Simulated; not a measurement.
# Sb: response to strain

Aim: deform Sb (zz strain of -1 %) and compute stress, forces and field gradients with LAPW, PAW and all-electron datasets made for the crystal.

Program: an electronic-structure code. Level of theory: DFT PBEsol, scalar-relativistic. These are calculated values, not measurements.

**1. Starting point**

Symmetry: P6_3/mmc, No. 194, hexagonal system. The conventional cell has a = 3.369 Å, b = 3.369 Å, c = 5.330 Å, α = 90.00°, β = 90.00°, γ = 120.00°. Sb (site symmetry -6m2) is surrounded by 12 Sb at 3.30 to 3.37 Å.

Structure file:

```
CELL_PARAMETERS angstrom
3.36900 0.00000 0.00000
-1.68450 2.91764 0.00000
0.00000 0.00000 5.33000
ATOMIC_POSITIONS crystal
Sb 0.33333 0.66667 0.25000
Sb 0.66667 0.33333 0.75000
```

Atoms are numbered in the order of the input: Sb1, Sb2.

**2. After the deformation**

Space group P6_3/mmc before, P6_3/mmc after.

**3. All-electron LAPW**

input.yaml reads:

```yaml
crystal:
  lattice:
    - [3.3690001795, 0.0, 0.0]
    - [-1.6845000898, 2.9176397408, 0.0]
    - [0.0, 0.0, 5.2767]
  atoms:
    - { symbol: Sb, position: [0.3333333333, 0.6666666667, 0.25] }
    - { symbol: Sb, position: [0.6666666667, 0.3333333333, 0.75] }
kpoints:
  mp_grid: { grid: [12, 12, 7] }
  band_path:
    path:
      - [0.0, 0.0, 0.0]
      - [0.5, 0.0, 0.0]
      - [0.3333333333, 0.3333333333, 0.0]
      - [0.0, 0.0, 0.0]
      - [0.0, 0.0, 0.5]
      - [0.5, 0.0, 0.5]
      - [0.3333333333, 0.3333333333, 0.5]
      - [0.0, 0.0, 0.5]
      - [0.5, 0.0, 0.5]
    npoints: 5
scf:
  occupations: { method: fermi_dirac, width: 0.05 }
hamiltonian:
  xc: pbesol
  pseudopotentials: { kind: all_electron, lapw: { basis_error: 0.0005 } }
output:
  forces: true
  stress: true
  eigenvalues: true
```

Run with:

```bash
$ dft run input.yaml --threads 1 --pin off --max-ram 3072MiB --backend cpu --events-out ev --progress --plain --runs-dir out
```

Log, cut to the lines that bear on the results:

```text
LAPW: plane waves up to 6.896 Å⁻¹, error target 5.0e-4 eV per atom; small_component_spin mean_spin; Sb in spheres of 1.639 Å, 23 of its electrons in bands, Dirac shells []
[...]
Pseudopotentials: kind: all_electron
Pseudopotential: Sb, LAPW, valence charge 23, Koelling and Harmon's equation, gaussian nucleus
Functional definition: PBEsol
[...]
Crystal: 2 atoms, lattice volume = 51.867 Å³
Basis set: ecut = 181.16558060065205 eV, 299 PW (Γ), exchange–correlation at level 2
Bands: 28, of which v1, the nominal top of the filled ones, is band 23 counted from 1 (22 counted from 0)
Symmetry: 24 space group operations
Space group: P63/mmc (ITA 194), of the structure as read, at distance tolerance 3.7e-5 Å
k-points: 76 of 1008
[...]
SCF iter   1: F=—  HF=-352583.199329 eV  |F-HF|=—  |Δ(HF+E_count)|=         —  Δρ=4.71e-3  dr2=6.81e-3  ethr=1.46e-5  ⟨swp⟩=3.7  Hψ=15166  notcnv=0
[...]
SCF iter   7: F=-352583.178670 eV  HF=-352583.178670 eV  |F-HF|=6.40e-10  |Δ(HF+E_count)|=   1.10e-7  Δρ=9.18e-6  dr2=5.94e-8  ethr=1.66e-9  ⟨swp⟩=2.0  Hψ=6321  notcnv=0
[...]
NSCF: frozen V_eff on 41 k-points
SCF converged after 7 iterations
Free energy (F): -352583.178670 eV
[...]
E sigma→0 (E₀):  -352583.173896 eV
Entropy (-TS):   -0.009548 eV (-4.774 meV/atom)
Fermi energy:    15.227833 eV
[...]
--- Forces (eV/Å), atoms counted from 1 ---
  atom   1  Sb     0.00000000     0.00000000     0.00000000
  atom   2  Sb    -0.00000000    -0.00000000     0.00000000
[...]
--- Stress (GPa, compression-positive) ---
        0.867229       0.000000       0.000000
        0.000000       0.867229       0.000000
        0.000000       0.000000      -0.066319
  P = ⅓ Tr σ = 0.5560 GPa (5.560 kbar)
--- Band table (eV; the first three rows and the last of 76) ---
[...]
```

Wall time 19 s (1 thread of Arm Neoverse V2, shared host); peak memory 0.37 GiB.

In short: pressure 0.56 GPa; no gap.

**4. Frozen-core PAW**

input.yaml reads:

```yaml
crystal:
  lattice:
    - [3.3690001795, 0.0, 0.0]
    - [-1.6845000898, 2.9176397408, 0.0]
    - [0.0, 0.0, 5.2767]
  atoms:
    - { symbol: Sb, position: [0.3333333333, 0.6666666667, 0.25] }
    - { symbol: Sb, position: [0.6666666667, 0.3333333333, 0.75] }
kpoints:
  mp_grid: { grid: [12, 12, 7] }
scf:
  occupations: { method: fermi_dirac, width: 0.05 }
hamiltonian:
  xc: pbesol
  pseudopotentials: { kind: paw }
output:
  forces: true
  stress: true
  eigenvalues: true
  efg: { contact_densities: true }
```

Run with:

```bash
$ dft run input.yaml --threads 1 --pin off --max-ram 3072MiB --backend cpu --events-out ev --progress --plain --runs-dir out
```

Log, cut to the lines that bear on the results:

```text
Sb: output.efg is read without spin–orbit coupling, which moves field gradients at and beside such atoms by some per cent and up to a factor of two; PAW files take it under magnetization.noncollinear and magnetization.spin_orbit
[...]
Pseudopotentials: kind: paw
Pseudopotential: Sb, paw, valence charge 15, recommended cutoff 420 eV (normal)
Functional definition: PBEsol
[...]
Crystal: 2 atoms, lattice volume = 51.867 Å³
Basis set: ecut = 420 eV, 1025 PW (Γ), exchange–correlation on 48×48×72 points (8 copies of the dense FFT grid, shifted against one another)
Bands: 19, of which v1, the nominal top of the filled ones, is band 15 counted from 1 (14 counted from 0)
Symmetry: 24 space group operations
Space group: P63/mmc (ITA 194), of the structure as read, at distance tolerance 3.7e-5 Å
k-points: 76 of 1008
[...]
  atom   1  Sb     0.00000000     0.00000000     0.00000000
  atom   2  Sb    -0.00000000    -0.00000000     0.00000000
[...]
--- Stress (GPa, compression-positive) ---
        0.855531       0.000000       0.000000
        0.000000       0.855531       0.000000
        0.000000       0.000000      -0.075952
  P = ⅓ Tr σ = 0.5450 GPa (5.450 kbar)
--- PAW observables at the nuclei: V_zz in 10²¹ V/m², potentials from the cell's mean, atoms counted from 1 ---
  atom   1  Sb V_zz =    +2.162890   η = 0.0000   by run symmetry: allowed
            electrostatic potential = -8412.200444 V   contact ρ = 1348219.193844 e/Å³
  atom   2  Sb V_zz =    +2.162890   η = 0.0000   by run symmetry: allowed
            electrostatic potential = -8412.200444 V   contact ρ = 1348219.193844 e/Å³
--- Band table (eV; the first three rows and the last of 76) ---
  k-point 0: bands = ["-17.1003", "-17.0980", "-17.0870", "-17.0870", "-17.0850", "-17.0850", "-17.0794", "-17.0794", "-17.0176", "-17.0176", "-1.1053", "3.2970", "6.1582", "15.4027", "15.4027", "17.2685", "17.2685", "18.4216", "19.5862"]
[...]
```

Run time: 4 s. Hardware: 1 thread of Arm Neoverse V2, shared host; peak memory 0.37 GiB.

In short: pressure 0.55 GPa; no gap; Vzz Sb1 2.16 (η = 0.00) (10²¹ V/m²).

**5. Datasets made for this crystal**

input.yaml: that of step 4 with these lines changed.

```diff
@@ -14,3 +14,3 @@
   xc: pbesol
-  pseudopotentials: { kind: paw }
+  pseudopotentials: { kind: all_electron, datasets: crystal }
 output:
```

Run with:

```bash
$ dft run input.yaml --threads 1 --pin off --max-ram 3072MiB --backend cpu --events-out ev --progress --plain --runs-dir out
```

Log, cut to the lines that bear on the results:

```text
[...]
Sb: output.efg is read without spin–orbit coupling, which moves field gradients at and beside such atoms by some per cent and up to a factor of two; PAW files take it under magnetization.noncollinear and magnetization.spin_orbit
[...]
Pseudopotentials: kind: all_electron
Pseudopotential: Sb, paw, valence charge 15, recommended cutoff 160 eV (normal), Koelling and Harmon's equation, gaussian nucleus
Functional definition: PBEsol
[...]
Crystal: 2 atoms, lattice volume = 51.867 Å³
Basis set: ecut = 160 eV, 251 PW (Γ), exchange–correlation on 30×30×48 points (8 copies of the dense FFT grid, shifted against one another)
Bands: 9, of which v1, the nominal top of the filled ones, is band 5 counted from 1 (4 counted from 0)
Symmetry: 24 space group operations
Space group: P63/mmc (ITA 194), of the structure as read, at distance tolerance 3.7e-5 Å
k-points: 76 of 1008
[...]
        0.000000       0.867442       0.000000
        0.000000       0.000000      -0.065469
  P = ⅓ Tr σ = 0.5565 GPa (5.565 kbar)
  It holds what live shells' own plane waves past their cutoff add
--- PAW observables at the nuclei: V_zz in 10²¹ V/m², potentials from the cell's mean, atoms counted from 1 ---
  atom   1  Sb V_zz =    +2.140996   η = 0.0000   by run symmetry: allowed
            electrostatic potential = -8410.242708 V   contact ρ = 1348091.695062 e/Å³
  atom   2  Sb V_zz =    +2.140996   η = 0.0000   by run symmetry: allowed
            electrostatic potential = -8410.242708 V   contact ρ = 1348091.695062 e/Å³
--- Band table (eV; the first three rows and the last of 76) ---
  k-point 0: bands = ["1.9659", "6.3672", "9.2265", "18.4712", "18.4712", "20.3368", "20.3368", "21.4891", "22.6661"]
[...]
  guard bands above this table: 0 of the run's 9 bands, where the rule asks 2: the bands that hold charge and the lowest empty level above them stay in the table. A level can be missing at the table's top as with no guard band: raise scf.n_extra_bands
```

It took 4.7 s on 1 thread of Arm Neoverse V2, shared host; peak memory 0.38 GiB.

Result: pressure 0.56 GPa; no gap; Vzz Sb1 2.14 (η = 0.00) (10²¹ V/m²).

**6. Stress and forces compared**

Stress (GPa, compression positive):

```
          method    xx    yy     zz    yz    xz    xy
            LAPW  0.87  0.87  -0.07  0.00  0.00  0.00
             PAW  0.86  0.86  -0.08  0.00  0.00  0.00
crystal datasets  0.87  0.87  -0.07  0.00  0.00  0.00
```

```
          method  pressure (GPa)  Vzz Sb1 (10²¹ V/m²)  SCF cycles, all passes
            LAPW            0.56                    –                       7
             PAW            0.55                 2.16                       6
crystal datasets            0.56                 2.14                       6
```

**7. Summary of results**

| quantity | value |
| --- | --- |
| pressure | LAPW 0.56, PAW 0.55, crystal datasets 0.56 GPa |
| largest shear or deviatoric stress (LAPW) | 0.62 GPa |

The largest part of the stress beyond the pressure is 0.62 GPa in size, in the zz component; the atoms are carried along and not relaxed. No run of the undeformed cell stands beside it, so the pressure holds what the given cell had before the change. PAW: stress within 0.01 GPa of LAPW. Crystal datasets: stress within 0.01 GPa of LAPW. Spin-orbit coupling is left out, though the cell holds Sb; in elements this heavy it can shift bands and gaps by tenths of an eV.
